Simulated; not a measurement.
**Ge₂H₆ (singlet): one geometry, many settings at a displaced geometry (v2)**

What do other methods and options give for Ge₂H₆ (singlet) at this geometry, and how long do they take?

Method: the settings change from run to run; program: unnamed code, Gaussian basis.

13 further runs of the same task are left out: 5 that didn't finish, 8 set aside as unsound or not needed.

### 1 The system

The geometry is a PBE0/def2-TZVP stationary point (not a proven minimum) with its atoms shifted at random (size 0.100 Å). No spin-orbit coupling is included. The filled d shell of Ge may be among the frozen orbitals whatever the setting's name suggests; the logs give the count.

8 atoms, charge 0, spin multiplicity 1.

Atoms are counted from 1 here; the program's logs count them from 0.

Bond lengths: Ge1–Ge2 2.257 Å, Ge1–H3 1.549 Å, Ge1–H4 1.595 Å, Ge1–H5 1.689 Å, Ge2–H6 1.694 Å, Ge2–H7 1.470 Å, Ge2–H8 1.551 Å. Angles: Ge2–Ge1–H3 113.5°, Ge2–Ge1–H4 109.7°, Ge2–Ge1–H5 112.8°, H3–Ge1–H4 108.7°, H3–Ge1–H5 107.0°, H4–Ge1–H5 104.7°, Ge1–Ge2–H6 115.1°, Ge1–Ge2–H7 113.9°, Ge1–Ge2–H8 114.2°, H6–Ge2–H7 103.6°, H6–Ge2–H8 103.5°, H7–Ge2–H8 105.4°.

As a file:

```xyz
8
Ge2H6
Ge   -1.12932   -0.00613   -0.00501
Ge    1.12741    0.01101    0.00658
H    -1.75779    1.40917    0.00674
H    -1.66683   -0.81526    1.26065
H    -1.76994   -0.81995   -1.33864
H     1.85783   -1.51492   -0.07564
H     1.71195    0.61011    1.21514
H     1.76253    0.77968   -1.18142
```

### 2 BCCD(T) on RHF/STO-3G

File in.yaml:

```yaml
crystal:
  periodic: [false, false, false]
  atoms:
    - {symbol: Ge, position_ang: [-1.129319, -0.006134, -0.005014]}
    - {symbol: Ge, position_ang: [1.127407, 0.011006, 0.006584]}
    - {symbol: H, position_ang: [-1.757789, 1.409174, 0.006737]}
    - {symbol: H, position_ang: [-1.666831, -0.815257, 1.260650]}
    - {symbol: H, position_ang: [-1.769937, -0.819949, -1.338644]}
    - {symbol: H, position_ang: [1.857825, -1.514915, -0.075636]}
    - {symbol: H, position_ang: [1.711947, 0.610114, 1.215136]}
    - {symbol: H, position_ang: [1.762530, 0.779681, -1.181417]}
basis:
  gaussian: {orbitals: STO-3G}
magnetization: {spin_polarized: false}
correlation: {method: bccd_t, electrons: outside_noble_gas}
accuracy: high
scf: {lower_state_search: off}
```

On the command line:

```console
$ dft run in.yaml --threads 1 --pin off --events-out ev --progress --plain --max-ram 2393MiB
```

Standard output, shortened:

```text
Functional definition: HF
  name "HF"
  cite "Fock, Z. Phys. 61, 126 (1930) doi:10.1007/BF01340294"
  parent pbe
[...]
618 factors; integrals over basis functions are off by at most 1.5e-8 eV
[...]
mean field -111756.96742269 eV, -4106.9928011906 hartree, gradient 3.1e-8 eV, S^2 0.000000; 0 other end points of the search recorded, 0 dependent functions left out
28 core orbitals not correlated, not the lowest: weight in the atoms' cores, before any rotation towards them, 0.845 or more for the frozen orbitals, at most 0.138 for the correlated occupied ones
reference -111756.96742269 eV, -4106.9928011906 hartree; 7, 7 occupied and 7, 7 virtual orbitals, 618 factors
second order -2.09041853 eV of doubles, -0.00000000 eV of singles
cycle   1  -2.78841439 eV  change   -7.0e-1 eV  update   7.3e-2
[...]
cycle  19  -3.19629040 eV  change   3.2e-10 eV  update  2.3e-10
perturbative correction -0.02226629 eV, -0.0008182710 hartree
Total energy: -111760.18597938 eV, -4107.1110809672 hartree
Checks for a lower state left out: stability, starts, cluster_reference, orbital_swaps, neighbouring_geometries, increment
```

Wall time 3.4 s (1 thread of Intel Xeon at 2.50GHz, shared host).

From the report: correlation -3.2186 eV; largest double amplitude 0.06.

### 3 CCSD(T) on RHF/6-31G

in.yaml, as its differences from that of step 2:

```diff
@@ -12,6 +12,4 @@
 basis:
-  gaussian: {orbitals: STO-3G}
+  gaussian: {orbitals: 6-31G}
 magnetization: {spin_polarized: false}
-correlation: {method: bccd_t, electrons: outside_noble_gas}
-accuracy: high
-scf: {lower_state_search: off}
+correlation: {method: ccsd_t, electrons: outside_noble_gas}
```

The command is unchanged.

Standard output, shortened:

```text
Functional definition: HF
  name "HF"
  cite "Fock, Z. Phys. 61, 126 (1930) doi:10.1007/BF01340294"
  parent pbe
[...]
692 factors; integrals over basis functions are off by at most 4.6e-4 eV
[...]
mean field -113021.92532996 eV, -4153.4791468635 hartree, gradient 1.8e-6 eV, S^2 0.000000; 0 other end points of the search recorded, 0 dependent functions left out
28 core orbitals not correlated: weight in the atoms' cores, before any rotation towards them, 0.998 or more for the frozen orbitals, at most 0.001 for the correlated occupied ones
reference -113021.92532996 eV, -4153.4791468635 hartree; 7, 7 occupied and 35, 35 virtual orbitals, 692 factors
second order -3.15177389 eV of doubles, -0.00000000 eV of singles
cycle   1  -3.88484206 eV  change   -7.3e-1 eV  update   7.5e-2
[...]
cycle   9  -4.26520673 eV  change    3.3e-6 eV  update   2.3e-6
perturbative correction -0.07008689 eV, -0.0025756456 hartree
Total energy: -113026.26062357 eV, -4153.6384659651 hartree
```

It took 7.6 s on 1 thread of Intel Xeon at 2.50GHz, shared host.

From the report: correlation -4.3353 eV; T1 0.010; largest double amplitude 0.03.

### 4 MP2 on RHF/cc-pVDZ

in.yaml, as its differences from that of step 3:

```diff
@@ -12,4 +12,4 @@
 basis:
-  gaussian: {orbitals: 6-31G}
+  gaussian: {orbitals: cc-pVDZ}
 magnetization: {spin_polarized: false}
-correlation: {method: ccsd_t, electrons: outside_noble_gas}
+correlation: {method: mp2, electrons: outside_noble_gas}
```

Same command.

Standard output:

```text
Functional definition: HF
  name "HF"
  cite "Fock, Z. Phys. 61, 126 (1930) doi:10.1007/BF01340294"
  parent pbe
  exchange = exact_x
  correlation = 0
910 factors; integrals over basis functions are off by at most 1.0e-3 eV
mean field evaluation 1: about -113038.6023 eV, gradient 1.2e1 eV
mean field evaluation 2: about -113038.6089 eV, gradient 1.2e1 eV
mean field evaluation 4: about -113039.4656 eV, gradient 9.9e-1 eV
mean field evaluation 8: about -113039.4701 eV, gradient 3.9e-6 eV
mean field -113039.47011406 eV, -4154.1239057870 hartree, gradient 2.4e-6 eV, S^2 0.000000; 0 other end points of the search recorded, 0 dependent functions left out
28 core orbitals not correlated: weight in the atoms' cores, before any rotation towards them, 0.999 or more for the frozen orbitals, at most 0.000 for the correlated occupied ones
reference -113039.47011406 eV, -4154.1239057870 hartree; 7, 7 occupied and 49, 49 virtual orbitals, 910 factors
second order -5.63545273 eV of doubles, -0.00000000 eV of singles
Total energy: -113045.10556679 eV, -4154.3310048550 hartree
```

It took 8.1 s on 1 thread of Intel Xeon at 2.50GHz, shared host.

### 5 CCSD on RHF/STO-3G

in.yaml, as its differences from that of step 4:

```diff
@@ -12,4 +12,6 @@
 basis:
-  gaussian: {orbitals: cc-pVDZ}
+  gaussian: {orbitals: STO-3G}
 magnetization: {spin_polarized: false}
-correlation: {method: mp2, electrons: outside_noble_gas}
+correlation: {method: ccsd, electrons: outside_noble_gas}
+scf: {lower_state_search: light}
+output: {forces: true}
```

Same command.

Standard output, shortened:

```text
Functional definition: HF
  name "HF"
  cite "Fock, Z. Phys. 61, 126 (1930) doi:10.1007/BF01340294"
  parent pbe
[...]
434 factors; integrals over basis functions are off by at most 3.7e-5 eV
[...]
mean field -111756.96693300 eV, -4106.9927831950 hartree, gradient 4.0e-6 eV, S^2 0.000000; 1 other end points of the search recorded, 0 dependent functions left out
28 core orbitals not correlated, not the lowest: weight in the atoms' cores, before any rotation towards them, 0.845 or more for the frozen orbitals, at most 0.138 for the correlated occupied ones
reference -111756.96693300 eV, -4106.9927831950 hartree; 7, 7 occupied and 7, 7 virtual orbitals, 434 factors
second order -2.09040684 eV of doubles, -0.00000000 eV of singles
cycle   1  -2.78745358 eV  change   -7.0e-1 eV  update   7.3e-2
[...]
cycle   8  -3.19677170 eV  change   -1.0e-5 eV  update   4.1e-6
[...]
Total energy: -111760.16370471 eV, -4107.1102623882 hartree
Atom 0 at    -1.129319    -0.006134    -0.005014 Å, force    -3.912963    -1.397561    -0.687650 eV/Å
Atom 1 at     1.127407     0.011006     0.006584 Å, force     4.000703    -1.755918    -1.127135 eV/Å
Atom 2 at    -1.757789     1.409174     0.006737 Å, force     0.673989    -1.439699     0.020036 eV/Å
Atom 3 at    -1.666831    -0.815257     1.260650 Å, force     0.666019     1.175967    -1.655231 eV/Å
Atom 4 at    -1.769937    -0.819949    -1.338644 Å, force     1.237361     1.531676     2.378192 eV/Å
Atom 5 at     1.857825    -1.514915    -0.075636 Å, force    -1.572275     2.678933     0.132977 eV/Å
Atom 6 at     1.711947     0.610114     1.215136 Å, force    -0.297221    -0.071438    -0.184888 eV/Å
Atom 7 at     1.762530     0.779681    -1.181417 Å, force    -0.795612    -0.721960     1.123700 eV/Å
Dipole moment:    -0.045769     0.038138     0.009182 e Å
```

Wall time 3.9 s (1 thread of Intel Xeon at 2.50GHz, shared host).

From the report: correlation -3.1968 eV; T1 0.003; largest double amplitude 0.06.

### 6 HF/6-31G

in.yaml, as its differences from that of step 5:

```diff
@@ -12,6 +12,6 @@
 basis:
-  gaussian: {orbitals: STO-3G}
+  gaussian: {orbitals: 6-31G}
 magnetization: {spin_polarized: false}
-correlation: {method: ccsd, electrons: outside_noble_gas}
-scf: {lower_state_search: light}
-output: {forces: true}
+hamiltonian: {xc: hf}
+accuracy: high
+output: {orbitals: {seedname: orbitals}}
```

The command is unchanged.

Standard output:

```text
Functional definition: HF
  name "HF"
  cite "Fock, Z. Phys. 61, 126 (1930) doi:10.1007/BF01340294"
  parent pbe
  exchange = exact_x
  correlation = 0
1354 factors; integrals over basis functions are off by at most 7.1e-9 eV
mean field evaluation 1: about -113021.2069 eV, gradient 1.1e1 eV
mean field evaluation 2: about -113021.2887 eV, gradient 1.2e1 eV
mean field evaluation 4: about -113021.9201 eV, gradient 1.9e0 eV
mean field evaluation 8: about -113021.9262 eV, gradient 1.2e-4 eV
mean field -113021.92620923 eV, -4153.4791791761 hartree, gradient 2.3e-8 eV, S^2 0.000000; 0 other end points of the search recorded, 0 dependent functions left out
reference -113021.92620923 eV, -4153.4791791761 hartree; 35, 35 occupied and 35, 35 virtual orbitals, 1354 factors
Total energy: -113021.92620923 eV, -4153.4791791761 hartree
```

Wall time 7.5 s (1 thread of Intel Xeon at 2.50GHz, shared host).

### 7 The runs in one table

Where basis and cores are those of an earlier RCCSDT(Q)/cc-pVDZ run (-113046.6698 eV), and the state is the same kind, the miss against it is given.

```tsv
level	correlated	functions	energy (eV)	from RCCSDT(Q) (meV)	time
BCCD(T) on RHF/STO-3G	outside noble gas	42	-111760.1860		3.4 s
CCSD(T) on RHF/6-31G	outside noble gas	70	-113026.2606		7.6 s
MP2 on RHF/cc-pVDZ	outside noble gas	84	-113045.1056	1564.2	8.1 s
CCSD on RHF/STO-3G	outside noble gas	42	-111760.1637		3.9 s
HF/6-31G		70	-113021.9262		7.5 s
```

### 8 Summary of results

| quantity | value |
| --- | --- |
| runs | 5 |
| quickest | BCCD(T) on RHF/STO-3G, 3.4 s |
| slowest | MP2 on RHF/cc-pVDZ, 8.1 s |

In words: Total energies in different bases, with other cores or another treatment of relativity can't be set against each other. MP2 on RHF/cc-pVDZ took 2 times as long as BCCD(T) on RHF/STO-3G; the jobs differ in more than the method.
